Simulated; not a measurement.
# CaTl2Ge2: one candidate of a structure search

Where does this trial cell of CaTl2Ge2 go when cell and atoms are let free?

Method: DFT PBE, scalar-relativistic, plane waves, PAW.

1 further run of the same task is left out (it didn't finish).

## (1) The system as given

It takes space group I4/mmm (No. 139, tetragonal). The conventional cell has a = 4.633 Å, b = 4.633 Å, c = 11.108 Å, α = 90.00°, β = 90.00°, γ = 90.00°. Ca (site symmetry 4/mmm) has 10 Tl at 3.58 to 4.11 Å and 8 Ge at 3.62 Å as nearest neighbours. Tl (site symmetry 4mm) has 4 Ge at 2.67 Å and 1 Tl at 2.88 Å as nearest neighbours. Ge (site symmetry -4m2) has 4 Tl at 2.67 Å as nearest neighbours.

As a file:

```cif
data_structure
_symmetry_space_group_name_H-M 'I4/mmm'
_symmetry_Int_Tables_number 139
_cell_length_a 4.6326
_cell_length_b 4.6326
_cell_length_c 11.1077
_cell_angle_alpha 90.000
_cell_angle_beta 90.000
_cell_angle_gamma 90.000
_cell_volume 238.38
loop_
_atom_site_label
_atom_site_type_symbol
_atom_site_symmetry_multiplicity
_atom_site_Wyckoff_symbol
_atom_site_fract_x
_atom_site_fract_y
_atom_site_fract_z
_atom_site_occupancy
Ca1 Ca 2 a 0.00000 0.00000 0.00000 1
Tl1 Tl 4 e 0.50000 0.50000 0.12962 1
Ge1 Ge 4 d 0.00000 0.50000 0.25000 1
```

A structure generator made this guess: species swapped into a database cell of TbNi2Ge2 (I4/mmm, No. 139), with Ca on the Tb sites, Ge on the Ni sites and Tl on the Ge sites. Lengths come from tabulated atomic sizes and are only a guess.

## (2) A first look at the guess

Contents of input.yaml:

```yaml
crystal:
  lattice:
    - [-2.31629276, 2.31629276, 5.5538521]
    - [2.31629276, -2.31629276, 5.5538521]
    - [2.31629276, 2.31629276, -5.5538521]
  atoms:
    - { symbol: Ca, position: [0.0, 0.0, 0.0] }
    - { symbol: Tl, position: [0.62961686, 0.62961686, 0.0] }
    - { symbol: Tl, position: [0.37038314, 0.37038314, 0.0] }
    - { symbol: Ge, position: [0.75, 0.25, 0.5] }
    - { symbol: Ge, position: [0.25, 0.75, 0.5] }
basis:
  ecutwfc: 420
kpoints:
  mp_grid: { grid: [6, 6, 6] }
hamiltonian:
  xc: pbe
scf:
  occupations: { method: gaussian, width: 0.1 }
  lower_state_search: "off"
output:
  forces: true
  stress: true
  eigenvalues: true
```

On the command line:

```sh
> dft run input.yaml --threads 1 --pin off --max-ram 2560MiB --backend cpu --events-out ev --progress --plain --runs-dir out
```

Standard output, cut to the lines that bear on the results:

```text
Warning: RAYON_NUM_THREADS=1 ignored (pool sized by the plan → 1); use --threads N
[...]
Pseudopotentials: kind: paw
Pseudopotential: Ca, paw, valence charge 10, recommended cutoff 420 eV (normal), Ca.paw
Pseudopotential: Tl, paw, valence charge 13, recommended cutoff 420 eV (normal), Tl.paw
Pseudopotential: Ge, paw, valence charge 14, recommended cutoff 420 eV (normal), Ge.paw
Functional definition: PBE
[...]
Crystal: 5 atoms, lattice volume = 119.190 Å³
Basis set: ecut = 420 eV, 2323 PW (Γ), exchange–correlation on 90×90×90 points (8 copies of the dense FFT grid, shifted against one another)
Bands: 39, of which v1, the nominal top of the filled ones, is band 32 counted from 1 (31 counted from 0)
[...]
SCF converged after 8 iterations
Free energy (F): -33293.900934 eV
[...]
E sigma→0 (E₀):  -33293.895385 eV
Entropy (-TS):   -0.011098 eV (-2.220 meV/atom)
Fermi energy:    11.136366 eV
[...]
--- Forces (eV/Å), atoms counted from 1 ---
  atom   1  Ca     0.00000000     0.00000000     0.00000000
  atom   2  Tl     0.00000000    -0.00000000    -1.37777187
  atom   3  Tl     0.00000000    -0.00000000     1.37777187
  atom   4  Ge    -0.00000000     0.00000000     0.00000000
  atom   5  Ge     0.00000000    -0.00000000     0.00000000
[...]
--- Stress (GPa, compression-positive) ---
       12.306873       0.000000       0.000000
        0.000000      12.306873      -0.000000
        0.000000       0.000000       7.468924
  P = ⅓ Tr σ = 10.6942 GPa (106.942 kbar)
--- Band table (eV; the first three rows and the last of 30) ---
[...]
```

Wall time 13 s (1 thread of Intel Xeon Platinum 8259CL at 2.50GHz (Skylake/Cascade Lake), shared host); peak memory 0.52 GiB.

The probe gives pressure 10.7 GPa, largest force 1.38 eV/Å, gap on this mesh none (metal). A guess like this is first relaxed loosely on the coarse mesh.

## (3) Rough relaxation on the coarse mesh

input.yaml, as its differences from that of step 2:

```diff
@@ -24 +24,6 @@
   eigenvalues: true
+relax:
+  adjacent_minimum: "off"
+  f_tol: 0.04
+  max_steps: 70
+  cell: { stress_tol: 0.4 }
```

On the command line:

```sh
> dft run input.yaml --threads 1 --pin off --max-ram 2560MiB --backend cpu --events-out ev --progress --plain --runs-dir out
```

Standard output:

```text
Warning: RAYON_NUM_THREADS=1 ignored (pool sized by the plan → 1); use --threads N
Engine: dft, x86_64-unknown-linux-gnu
[... 5 set-up lines as earlier in the session ...]
  parameter kappa = 0.804
  parameter beta = 0.06672455060314922
  exchange = pbe_x(kappa = kappa, mu = beta*pi^2/3)
  correlation = pbe_c(beta = beta)
Crystal: 5 atoms, lattice volume = 119.190 Å³
Basis set: ecut = 420 eV, 2323 PW (Γ), exchange–correlation on 90×90×90 points (8 copies of the dense FFT grid, shifted against one another)
Bands: 39, of which v1, the nominal top of the filled ones, is band 32 counted from 1 (31 counted from 0)
Symmetry: 16 space group operations
Space group: I4/mmm (ITA 139), of the structure as read, at distance tolerance 4.9e-5 Å
k-points: 30 of 216
Non-local potential: Ca, projectors of the file, l = 0: 3, l = 1: 2, l = 2: 2
Non-local potential: Tl, projectors of the file, l = 0: 2, l = 1: 2, l = 2: 2, l = 3: 1
Non-local potential: Ge, projectors of the file, l = 0: 2, l = 1: 2, l = 2: 3, l = 3: 1
PAW form: soft (Blöchl's): semilocal exchange-correlation on the pseudo side does not see the compensation charge
PAW one-centre angular grid: Ca, 110 points (default); XC on 64 Gauss nodes
PAW one-centre angular grid: Tl, 590 points (default); XC on 64 Gauss nodes
PAW one-centre angular grid: Ge, 590 points (default); XC on 64 Gauss nodes
Initial density: superposition of atomic densities (neutral atoms: chi_scale 0, normalization atom), corrected by the library's trained network
Initial wavefunctions: pseudopotential atomic-orbital guess
Functional: x = pbe(κ = 0.804, μ = 0.2195149727645171), c = pbe(β = 0.06672455060314922)
SCF iter   1: F=—  HF=-33293.901386 eV  |F-HF|=—  |Δ(HF+E_count)|=         —  Δρ=2.34e-3  dr2=1.61e-2  ethr=1.77e-3  ⟨swp⟩=8.0  Hψ=5034  notcnv=0
preconditioner: auto → Kerker (q_TF=auto, 2.460 Å⁻¹)  [metal: Δε(μ)=0.062 eV  Ē_g=17.562 eV  σ=0.100 eV  W_gap=0.34  n_scr=32 (ndim 8)  ℏωp=26.8 eV  f_vac=0.000  D(μ)=2.17/eV (n_scr^D=10)]
SCF iter   2: F=—  HF=-33293.901715 eV  |F-HF|=—  |Δ(HF+E_count)|=   3.29e-4  Δρ=1.37e-3  dr2=4.78e-3  ethr=2.52e-5  ⟨swp⟩=2.1  Hψ=1753  notcnv=0
SCF iter   3: F=—  HF=-33293.901150 eV  |F-HF|=—  |Δ(HF+E_count)|=   5.65e-4  Δρ=4.84e-4  dr2=9.49e-4  ethr=7.47e-6  ⟨swp⟩=2.0  Hψ=1234  notcnv=0
SCF iter   4: F=—  HF=-33293.900992 eV  |F-HF|=—  |Δ(HF+E_count)|=   1.58e-4  Δρ=1.86e-4  dr2=9.62e-5  ethr=1.48e-6  ⟨swp⟩=2.0  Hψ=1306  notcnv=0
SCF iter   5: F=—  HF=-33293.900941 eV  |F-HF|=—  |Δ(HF+E_count)|=   5.09e-5  Δρ=8.91e-5  dr2=1.77e-5  ethr=1.50e-7  ⟨swp⟩=2.0  Hψ=2061  notcnv=0
SCF iter   6: F=—  HF=-33293.900934 eV  |F-HF|=—  |Δ(HF+E_count)|=   7.65e-6  Δρ=2.81e-5  dr2=1.18e-6  ethr=2.77e-8  ⟨swp⟩=2.0  Hψ=2067  notcnv=0
SCF iter   7: F=—  HF=-33293.900934 eV  |F-HF|=—  |Δ(HF+E_count)|=   1.56e-7  Δρ=8.21e-6  dr2=2.60e-7  ethr=1.84e-9  ⟨swp⟩=2.9  Hψ=2065  notcnv=0
SCF iter   8: F=-33293.900934 eV  HF=-33293.900934 eV  |F-HF|=2.36e-9  |Δ(HF+E_count)|=   2.15e-8  Δρ=2.38e-6  dr2=1.32e-8  ethr=1.56e-10  ⟨swp⟩=8.6  Hψ=4967  notcnv=0
SCF 1 converged in 8 iterations: F = -33293.900934 eV  dr2 = 1.32e-8
relax step   1: F+E_penalty+E_count = -33293.90093371 eV  Δ(F+E_penalty+E_count) = +0.000e0 eV  max|allowed force component| = 1.378e0 eV/Å  Δτ_max = 0.0000 Å  P = +10.694 GPa  Ω = 119.190 Å³  (8 SCF iters, dr2 threshold 1.00e-7 eV, accepted)
Crystal: 5 atoms, lattice volume = 133.930 Å³
Basis set: ecut = 420 eV, 2575 PW (Γ), exchange–correlation on 90×90×90 points (8 copies of the dense FFT grid, shifted against one another)
Initial density: handed on by an earlier stage of this run
Initial wavefunctions: those handed on with the density
iter 1 solved again at ethr=1.17e-4 eV; its pass at ethr=3.10e-3 eV (dr2=7.49e-2 eV) is discarded
SCF iter   1: F=—  HF=-33294.537166 eV  |F-HF|=—  |Δ(HF+E_count)|=         —  Δρ=7.27e-3  dr2=7.53e-2  ethr=1.17e-4  ⟨swp⟩=1.0  Hψ=6214  notcnv=0
preconditioner: auto → Kerker (q_TF=auto, 2.412 Å⁻¹)  [metal: Δε(μ)=0.017 eV  Ē_g=17.318 eV  σ=0.100 eV  W_gap=0.09  n_scr=32 (ndim 8)  ℏωp=25.3 eV  f_vac=0.000  D(μ)=2.45/eV (n_scr^D=10)]
SCF iter   2: F=—  HF=-33294.522734 eV  |F-HF|=—  |Δ(HF+E_count)|=   1.44e-2  Δρ=4.01e-3  dr2=2.61e-2  ethr=1.17e-4  ⟨swp⟩=2.1  Hψ=1432  notcnv=0
SCF iter   3: F=—  HF=-33294.517026 eV  |F-HF|=—  |Δ(HF+E_count)|=   5.71e-3  Δρ=8.21e-4  dr2=1.53e-3  ethr=4.08e-5  ⟨swp⟩=2.8  Hψ=2074  notcnv=0
SCF iter   4: F=—  HF=-33294.516715 eV  |F-HF|=—  |Δ(HF+E_count)|=   3.12e-4  Δρ=3.96e-4  dr2=2.03e-4  ethr=2.39e-6  ⟨swp⟩=2.0  Hψ=2111  notcnv=0
SCF iter   5: F=—  HF=-33294.516499 eV  |F-HF|=—  |Δ(HF+E_count)|=   2.16e-4  Δρ=1.44e-4  dr2=2.99e-5  ethr=3.18e-7  ⟨swp⟩=2.0  Hψ=2102  notcnv=0
SCF iter   6: F=—  HF=-33294.516506 eV  |F-HF|=—  |Δ(HF+E_count)|=   7.06e-6  Δρ=4.14e-5  dr2=3.04e-6  ethr=4.67e-8  ⟨swp⟩=3.0  Hψ=2172  notcnv=0
SCF iter   7: F=-33294.516506 eV  HF=-33294.516506 eV  |F-HF|=1.69e-8  |Δ(HF+E_count)|=   5.18e-7  Δρ=1.13e-5  dr2=2.62e-7  ethr=7.81e-10  ⟨swp⟩=6.4  Hψ=4806  notcnv=0
SCF 2 converged in 7 iterations: F = -33294.516506 eV  dr2 = 2.62e-7
relax step   2: F+E_penalty+E_count = -33294.51650624 eV  Δ(F+E_penalty+E_count) = -6.156e-1 eV  max|allowed force component| = 8.386e-1 eV/Å  Δτ_max = 0.1127 Å  P = +2.333 GPa  Ω = 133.930 Å³  energy of the carried Pulay correction = -3.637e-3 eV  (7 SCF iters, dr2 threshold 5.00e-7 eV, accepted)
Crystal: 5 atoms, lattice volume = 139.854 Å³
Basis set: ecut = 420 eV, 2719 PW (Γ), exchange–correlation on 90×90×90 points (8 copies of the dense FFT grid, shifted against one another)
iter 1 solved again at ethr=5.52e-5 eV; its pass at ethr=3.10e-3 eV (dr2=3.53e-2 eV) is discarded
SCF iter   1: F=—  HF=-33294.619497 eV  |F-HF|=—  |Δ(HF+E_count)|=         —  Δρ=3.75e-3  dr2=3.58e-2  ethr=5.52e-5  ⟨swp⟩=1.1  Hψ=5754  notcnv=0
preconditioner: auto → Kerker (q_TF=auto, 2.395 Å⁻¹)  [metal: Δε(μ)=0.064 eV  Ē_g=10.466 eV  σ=0.100 eV  W_gap=0.34  n_scr=32 (ndim 8)  ℏωp=18.8 eV  f_vac=0.000  D(μ)=2.87/eV (n_scr^D=14)]
SCF iter   2: F=—  HF=-33294.613305 eV  |F-HF|=—  |Δ(HF+E_count)|=   6.19e-3  Δρ=2.02e-3  dr2=1.35e-2  ethr=5.52e-5  ⟨swp⟩=1.4  Hψ=1181  notcnv=0
SCF iter   3: F=—  HF=-33294.610422 eV  |F-HF|=—  |Δ(HF+E_count)|=   2.88e-3  Δρ=4.94e-4  dr2=7.89e-4  ethr=2.11e-5  ⟨swp⟩=2.0  Hψ=1718  notcnv=0
SCF iter   4: F=—  HF=-33294.610293 eV  |F-HF|=—  |Δ(HF+E_count)|=   1.28e-4  Δρ=2.62e-4  dr2=1.25e-4  ethr=1.23e-6  ⟨swp⟩=2.0  Hψ=2107  notcnv=0
SCF iter   5: F=—  HF=-33294.610154 eV  |F-HF|=—  |Δ(HF+E_count)|=   1.40e-4  Δρ=9.38e-5  dr2=2.76e-5  ethr=1.96e-7  ⟨swp⟩=2.0  Hψ=2096  notcnv=0
SCF iter   6: F=—  HF=-33294.610154 eV  |F-HF|=—  |Δ(HF+E_count)|=   1.45e-7  Δρ=3.32e-5  dr2=2.82e-6  ethr=4.31e-8  ⟨swp⟩=2.0  Hψ=1395  notcnv=0
SCF iter   7: F=-33294.610154 eV  HF=-33294.610154 eV  |F-HF|=1.77e-8  |Δ(HF+E_count)|=   2.20e-7  Δρ=1.08e-5  dr2=3.00e-7  ethr=7.81e-10  ⟨swp⟩=6.5  Hψ=4921  notcnv=0
SCF 3 converged in 7 iterations: F = -33294.610154 eV  dr2 = 3.00e-7
relax step   3: F+E_penalty+E_count = -33294.61015414 eV  Δ(F+E_penalty+E_count) = -9.365e-2 eV  max|allowed force component| = 2.739e-3 eV/Å  Δτ_max = 0.0619 Å  P = +0.397 GPa  Ω = 139.854 Å³  energy of the carried Pulay correction = -4.983e-3 eV  (7 SCF iters, dr2 threshold 5.00e-7 eV, accepted)
[... from here on, the SCF cycles and remarks between the steps are left out ...]
relax step   4: F+E_penalty+E_count = -33294.61381730 eV  Δ(F+E_penalty+E_count) = -3.663e-3 eV  max|allowed force component| = 3.161e-3 eV/Å  Δτ_max = 0.0069 Å  P = +0.061 GPa  Ω = 140.995 Å³  energy of the carried Pulay correction = -5.235e-3 eV  (6 SCF iters, dr2 threshold 5.00e-7 eV, accepted)
relax step   5: F+E_penalty+E_count = -33294.62830287 eV  Δ(F+E_penalty+E_count) = -1.449e-2 eV  max|allowed force component| = 6.891e-2 eV/Å  Δτ_max = 0.0379 Å  P = -0.843 GPa  Ω = 144.095 Å³  energy of the carried Pulay correction = -5.910e-3 eV  (10 SCF iters, accepted)
relax step   6: F+E_penalty+E_count = -33294.64280495 eV  Δ(F+E_penalty+E_count) = -1.450e-2 eV  max|allowed force component| = 2.120e-1 eV/Å  Δτ_max = 0.0717 Å  P = -1.806 GPa  Ω = 146.671 Å³  energy of the carried Pulay correction = -6.458e-3 eV  (8 SCF iters, dr2 threshold 5.00e-7 eV, accepted)
relax step   7: F+E_penalty+E_count = -33294.69541489 eV  Δ(F+E_penalty+E_count) = -5.261e-2 eV  max|allowed force component| = 7.970e-2 eV/Å  Δτ_max = 0.0369 Å  P = +0.074 GPa  Ω = 139.584 Å³  energy of the carried Pulay correction = -4.923e-3 eV  (7 SCF iters, dr2 threshold 5.00e-7 eV, accepted)
relax step   8: F+E_penalty+E_count = -33294.69788680 eV  Δ(F+E_penalty+E_count) = -2.472e-3 eV  max|allowed force component| = 4.170e-2 eV/Å  Δτ_max = 0.0178 Å  P = -0.025 GPa  Ω = 139.833 Å³  energy of the carried Pulay correction = -4.978e-3 eV  (5 SCF iters, dr2 threshold 3.97e-7 eV, accepted)
relax step   9: F+E_penalty+E_count = -33294.69858166 eV  Δ(F+E_penalty+E_count) = -6.949e-4 eV  max|allowed force component| = 1.944e-3 eV/Å  Δτ_max = 0.0148 Å  P = -0.019 GPa  Ω = 139.776 Å³  energy of the carried Pulay correction = -4.966e-3 eV  (6 SCF iters, dr2 threshold 1.09e-7 eV, accepted)
relax step  10: F+E_penalty+E_count = -33294.72118423 eV  Δ(F+E_penalty+E_count) = -2.260e-2 eV  max|allowed force component| = 3.279e-3 eV/Å  Δτ_max = 0.0000 Å  P = +0.288 GPa  Ω = 139.776 Å³  stress off target by 4.30e-1 GPa  SCF on the basis re-selected at this cell (its energy is not comparable with the rows above)  (7 SCF iters)
relax step  11: F+E_penalty+E_count = -33294.72320198 eV  Δ(F+E_penalty+E_count) = -2.018e-3 eV  max|allowed force component| = 1.010e-3 eV/Å  Δτ_max = 0.0148 Å  P = +0.074 GPa  Ω = 140.463 Å³  energy of the carried Pulay correction = -1.420e-4 eV  (6 SCF iters, dr2 threshold 4.63e-7 eV, accepted)
iter 1 solved again at ethr=1.37e-6 eV; its pass at ethr=3.10e-3 eV (dr2=8.77e-4 eV) is discarded
SCF iter   1: F=—  HF=-33294.721471 eV  |F-HF|=—  |Δ(HF+E_count)|=         —  Δρ=3.37e-4  dr2=3.63e-6  ethr=1.37e-6  ⟨swp⟩=3.0  Hψ=7473  notcnv=0
eigensolver tolerance schedule: the retry pair's looser diagonalisation over-reported the residual by 240.24 of it (diagonalisation noise at 0.12 of the residual, at the tolerance the schedule requests for it); recorded, not acted on — ethr = c·dr2/N_el stays at c = 1.0e-1
preconditioner: auto → Kerker (q_TF=auto, 2.393 Å⁻¹)  [metal: Δε(μ)=0.077 eV  Ē_g=17.057 eV  σ=0.100 eV  W_gap=0.41  n_scr=34 (ndim 8)  ℏωp=24.7 eV  f_vac=0.000  D(μ)=1.48/eV (n_scr^D=10)]
SCF iter   2: F=—  HF=-33294.722889 eV  |F-HF|=—  |Δ(HF+E_count)|=   1.42e-3  Δρ=1.71e-4  dr2=8.91e-7  ethr=5.68e-9  ⟨swp⟩=2.0  Hψ=1790  notcnv=0
SCF iter   3: F=—  HF=-33294.723338 eV  |F-HF|=—  |Δ(HF+E_count)|=   4.49e-4  Δρ=6.23e-6  dr2=1.25e-8  ethr=1.39e-9  ⟨swp⟩=2.0  Hψ=1798  notcnv=0
SCF iter   4: F=—  HF=-33294.723339 eV  |F-HF|=—  |Δ(HF+E_count)|=   4.90e-7  Δρ=1.26e-6  dr2=4.60e-9  ethr=5.00e-12  ⟨swp⟩=5.2  Hψ=4740  notcnv=0
SCF iter   5: F=-33294.723339 eV  HF=-33294.723339 eV  |F-HF|=7.28e-11  |Δ(HF+E_count)|=  3.86e-10  Δρ=7.70e-7  dr2=2.23e-9  ethr=5.00e-12  ⟨swp⟩=3.9  Hψ=3314  notcnv=0
SCF 12 converged in 5 iterations: F = -33294.723339 eV  dr2 = 2.23e-9
relax step  12: F+E_penalty+E_count = -33294.72333866 eV  Δ(F+E_penalty+E_count) = -1.367e-4 eV  max|allowed force component| = 9.976e-4 eV/Å  Δτ_max = 0.0000 Å  P = +0.073 GPa  Ω = 140.463 Å³  stress off target by 1.42e-1 GPa  SCF on the basis re-selected at this cell (its energy is not comparable with the rows above)  (5 SCF iters)
basis re-selected at this cell: Δ(F+E_penalty+E_count) = -1.367e-4 eV, ΔP = -0.001 GPa vs the last step (what re-selecting the basis moved, of the pressure what is left beyond the Pulay correction that the steps carried, after the strain that the cell walked since its last selection, with what the two solves' SCF thresholds leave and, on support functions, any second-order correction that the steps lacked; it is no measure of the basis error at this ecutwfc). This SCF's stress stands 1.42e-1 GPa from its target on what of the cell is left free (relax.cell.stress_tol is 4.00e-1 GPa) and its largest allowed force component is 9.98e-4 eV/Å (relax.f_tol is 4.00e-2 eV/Å): within both
SCF converged after 5 iterations
Free energy (F): -33294.723339 eV
Harris-Foulkes:  -33294.723339 eV  (|F-HF|=7.28e-11)
Internal energy: -33294.715942 eV  (E = F + TS)
E sigma→0 (E₀):  -33294.719640 eV
Entropy (-TS):   -0.007396 eV (-1.479 meV/atom)
Fermi energy:    8.542426 eV
--- Per-component energies (eV) ---
  E_band       = -470.443777
  E_kinetic    = 1166.504116
  E_local      = -7907.343132  (includes V_loc(G=0)·N_el)
  E_nonlocal   = 1527.925711
  E_hartree    = 3277.725521
  E_xc         = -747.176304
  E_vxc        = -581.580438  (∫ρ·V_xc dr)
  E_paw        = -25224.444755  (= ΣΔE_a)
  E_vpaw       = -1231.401372  (= ΣTr[D̂ρ^β])
  E_aug_tail   = 0.000703  (compensation charges beyond the density's cutoff)
  E_ewald      = -5387.907800
  E_smearing   = -0.007396  (= −TS)
  E_closure    = -0.000000  (closes the sum)
  Σ components = -33294.723339   (vs F -33294.723339, Δ=0.00e0)
--- Forces (eV/Å), atoms counted from 1 ---
  atom   1  Ca    -0.00000000     0.00000000     0.00000000
  atom   2  Tl    -0.00000000    -0.00000000    -0.00099757
  atom   3  Tl     0.00000000    -0.00000000     0.00099757
  atom   4  Ge     0.00000000    -0.00000000     0.00000000
  atom   5  Ge    -0.00000000    -0.00000000    -0.00000000
  max |Σ_I F_I| component: 1.04e-17 eV/Å
--- Stress (GPa, compression-positive) ---
        0.037847       0.000000       0.000000
        0.000000       0.037847      -0.000000
        0.000000      -0.000000       0.142306
  P = ⅓ Tr σ = 0.0727 GPa (0.727 kbar)
--- Band table (eV; the first three rows and the last of 30) ---
  k-point 0: bands = ["-33.8931", "-16.0080", "-15.9999", "-15.9983", "-15.9795", "-15.9430", "-15.9430", "-15.9392", "-15.9392", "-15.9231", "-15.9156", "-14.8714", "-14.8714", "-14.8337", "-3.4784", "-3.3209", "-3.1739", "-3.1739", "-3.0760", "-3.0200", "-2.9017", "-2.9017", "-2.8887", "-2.7291", "-2.1975", "2.1585", "3.4508", "4.5879", "5.6407", "5.6407", "8.0153", "8.0546", "8.3815", "8.3815", "8.9771", "10.7591", "10.7841", "10.7841", "10.8935"]
  k-point 1: bands = ["-33.8931", "-16.0067", "-16.0006", "-15.9959", "-15.9819", "-15.9432", "-15.9422", "-15.9405", "-15.9394", "-15.9222", "-15.9165", "-14.8721", "-14.8720", "-14.8337", "-3.4759", "-3.2762", "-3.2272", "-3.1742", "-3.0743", "-3.0133", "-2.9327", "-2.9112", "-2.8504", "-2.7137", "-1.8627", "1.5941", "2.9191", "3.9717", "6.1464", "6.7133", "7.1042", "7.1515", "8.6993", "9.3233", "9.4429", "10.1777", "10.8667", "11.4833", "11.7389"]
  k-point 2: bands = ["-33.8930", "-16.0039", "-16.0020", "-15.9914", "-15.9867", "-15.9437", "-15.9431", "-15.9408", "-15.9398", "-15.9203", "-15.9182", "-14.8735", "-14.8732", "-14.8336", "-3.4700", "-3.2969", "-3.1663", "-3.1612", "-3.0794", "-3.0116", "-2.9509", "-2.9483", "-2.8118", "-2.6874", "-0.9371", "0.8300", "2.2371", "2.3120", "6.3982", "6.4156", "6.8912", "8.9650", "9.3090", "9.8272", "10.3655", "10.7274", "11.3074", "11.6617", "11.7347"]
  k-point 29: bands = ["-33.8931", "-16.0077", "-15.9999", "-15.9983", "-15.9795", "-15.9425", "-15.9425", "-15.9395", "-15.9395", "-15.9228", "-15.9159", "-14.8718", "-14.8718", "-14.8354", "-3.4972", "-3.3828", "-3.2379", "-3.2379", "-3.0181", "-2.9664", "-2.9422", "-2.8723", "-2.8193", "-2.8193", "-1.4768", "1.1580", "2.0691", "5.2577", "5.2577", "6.5168", "7.6646", "9.1055", "9.1055", "9.7115", "10.4147", "10.4147", "10.4565", "10.5867", "11.0131"]
--- Relaxed structure (10 steps of the walk, 10 accepted, 2 SCFs on fresh bases) ---
  F+E_penalty+E_count = -33294.72333866 eV   max|allowed force component| = 9.976e-4 eV/Å   (the final SCF, on the basis selected at the relaxed cell)
  cell:  # Å, volume = 140.4632 Å³
    - [-2.630956008765449, 2.630956008765449, 5.07312305119826]
    - [2.630956008765449, -2.630956008765449, 5.07312305119826]
    - [2.630956008765449, 2.630956008765449, -5.07312305119826]
  atoms:
    - { symbol: Ca, position: [3.435805976134091e-19, 3.4358059761340915e-19, 4.443172434005834e-35] }
    - { symbol: Tl, position: [0.6431257025750587, 0.6431257025750587, -1.8243562937941028e-33] }
    - { symbol: Tl, position: [0.3568742974249413, 0.3568742974249413, -1.5932822659307003e-33] }
    - { symbol: Ge, position: [0.7500000000000002, 0.25, 0.5000000000000001] }
    - { symbol: Ge, position: [0.25, 0.7500000000000002, 0.5000000000000001] }
```

It took 2.8 min on 1 thread of Intel Xeon Platinum 8259CL at 2.50GHz (Skylake/Cascade Lake), shared host; peak memory 0.56 GiB.

Step by step:

| step | energy from step 1 (eV/cell) | largest force component (eV/Å) | pressure (GPa) | volume (Å³) |
| --- | --- | --- | --- | --- |
| 1 | 0.0000 | 1.3778 | 10.69 | 119.19 |
| 2 | -0.6156 | 0.8386 | 2.33 | 133.93 |
| 3 | -0.7092 | 0.0027 | 0.40 | 139.85 |
| 4 | -0.7129 | 0.0032 | 0.06 | 140.99 |
| 5 | -0.7274 | 0.0689 | -0.84 | 144.10 |
| 6 | -0.7419 | 0.2120 | -1.81 | 146.67 |
| 7 | -0.7945 | 0.0797 | 0.07 | 139.58 |
| 8 | -0.7970 | 0.0417 | -0.02 | 139.83 |
| 9 | -0.7976 | 0.0019 | -0.02 | 139.78 |
| 10 | -0.8203 | 0.0033 | 0.29 | 139.78 |
| 11 | -0.8223 | 0.0010 | 0.07 | 140.46 |
| 12 | -0.8224 | 0.0010 | 0.07 | 140.46 |

Step 1 is the start. Steps 10, 12 each repeat the geometry before them on a plane-wave basis chosen anew, so the energy can jump there without any move.

Lengths and angles in the start's conventional setting:

|  | before | after | change |
| --- | --- | --- | --- |
| a (Å) | 4.633 | 5.262 | +13.6 % |
| b (Å) | 4.633 | 5.262 | +13.6 % |
| c (Å) | 11.108 | 10.146 | -8.7 % |
| volume (Å³/atom) | 23.84 | 28.09 | +17.8 % |
| shortest distance (Å) | 2.675 | 2.846 | +6.4 % |
| space group (0.01 Å) | I4/mmm | I4/mmm | same |

The run keeps the 16 symmetry operations of the start, so it could not have lowered the symmetry.

(Continued in part 2 of 2.)
